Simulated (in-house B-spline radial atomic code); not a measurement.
# U⁴²⁺: Hartree-Fock with and without relativity

How do the shells of U⁴²⁺ move when the Schrödinger Hamiltonian gives way to Dirac's?

The numbers are computed with in-house B-spline radial atomic code version 1 (Hartree-Fock averaged over the configuration, non-relativistic (point nucleus) and Dirac-Coulomb (finite nucleus); spherical all-electron atom at the radial basis limit), except any that are marked as measured or tabulated.

## 1. The system

```
element       : uranium (Z = 92)
charge        : +42
electrons     : 50
configuration : [Kr] 4d10 4f4
nucleus       : point (non-relativistic run); Fermi, rms radius 5.857 fm (Dirac runs)
```

Outer shells as boxes (Hund's rule):

[Kr] 4d10 4f4
```
[Kr] core
4d [↑↓][↑↓][↑↓][↑↓][↑↓]
4f [↑ ][↑ ][↑ ][↑ ][  ][  ][  ]
```

The boxes draw the filling by Hund's rule, which heavy ions in jj coupling don't follow; these runs average over all states of the configuration.

## 2. Non-relativistic run

Settings, as recorded:

```ini
Z = 92
electrons = 50.0
configuration = [Kr] 4d10 4f4
hamiltonian = nr
method = hf
spin_polarised = False
```

## 3. Dirac-Coulomb run

Settings, as recorded:

```ini
Z = 92
electrons = 50.0
configuration = [Kr] 4d10 4f4
hamiltonian = dirac
method = hf
spin_polarised = False
nucleus = fermi
rms_radius = 5.8571
mass_number = 238
atomic_mass = 238.050786936
speed_of_light = 137.035999084
```

## 4. Dirac-Coulomb run in the lowest jj configuration, 1s2 2s2 2p6 3s2 3p6 3d10 4s2 4p6 4d10 4f-4

In configurations, a minus sign after the shell means j = l − 1/2 and a plus sign j = l + 1/2; the count of electrons follows.

The settings differ from step 3 so:

```diff
@@ -2,3 +2,3 @@
 electrons = 50.0
-configuration = [Kr] 4d10 4f4
+configuration = 1s2 2s2 2p6 3s2 3p6 3d10 4s2 4p6 4d10 4f-4
 hamiltonian = dirac
```

Q: How much does each shell's level and mean radius change with the Dirac Hamiltonian, and the total energy?

As calculated:

Levels and radii; the Dirac values are averaged over j with the occupations as weights.

| shell | ε non-rel. (eV) | ε Dirac (eV) | <r> non-rel. (bohr) | <r> Dirac (bohr) | change of <r> (%) |
| --- | --- | --- | --- | --- | --- |
| 1s | -102873.8 | -118200.0 | 0.01644 | 0.01366 | -16.90 |
| 2s | -19447.8 | -23690.7 | 0.06876 | 0.05652 | -17.79 |
| 2p | -18851.5 | -20327.1 | 0.05804 | 0.05262 | -9.34 |
| 3s | -6228.87 | -7348.59 | 0.1698 | 0.1464 | -13.80 |
| 3p | -5940.96 | -6382.50 | 0.1611 | 0.1494 | -7.24 |
| 3d | -5413.26 | -5402.39 | 0.1396 | 0.1372 | -1.74 |
| 4s | -2696.68 | -3051.70 | 0.3440 | 0.3064 | -10.93 |
| 4p | -2560.73 | -2706.42 | 0.3410 | 0.3221 | -5.55 |
| 4d | -2311.68 | -2320.40 | 0.3311 | 0.3273 | -1.17 |
| 4f | -2007.18 | -1982.81 | 0.3036 | 0.3059 | +0.73 |

The Dirac run lies -2380.21 hartree (-9.7 %) from the non-relativistic one; the finite nucleus has a part in that. The first-order mass-velocity and Darwin terms of the non-relativistic run add up to -1833.54 hartree, 77 % of it. Averaged over j, the 2s shell contracts most (-17.79 %), while 4f expands by 0.73 %, being screened better by the contracted inner s and p shells. Spin-orbit coupling splits the 4f level by 14.807 eV and the 2p level by 3831.92 eV. The lowest jj configuration lies 38.799 eV below the average over the whole configuration. Breit terms add 36.1 hartree and QED terms 25.9 hartree.

Cost: 3 timed runs behind this needed 0.08 to 1.1 s of wall time each, on one thread (processor not recorded).
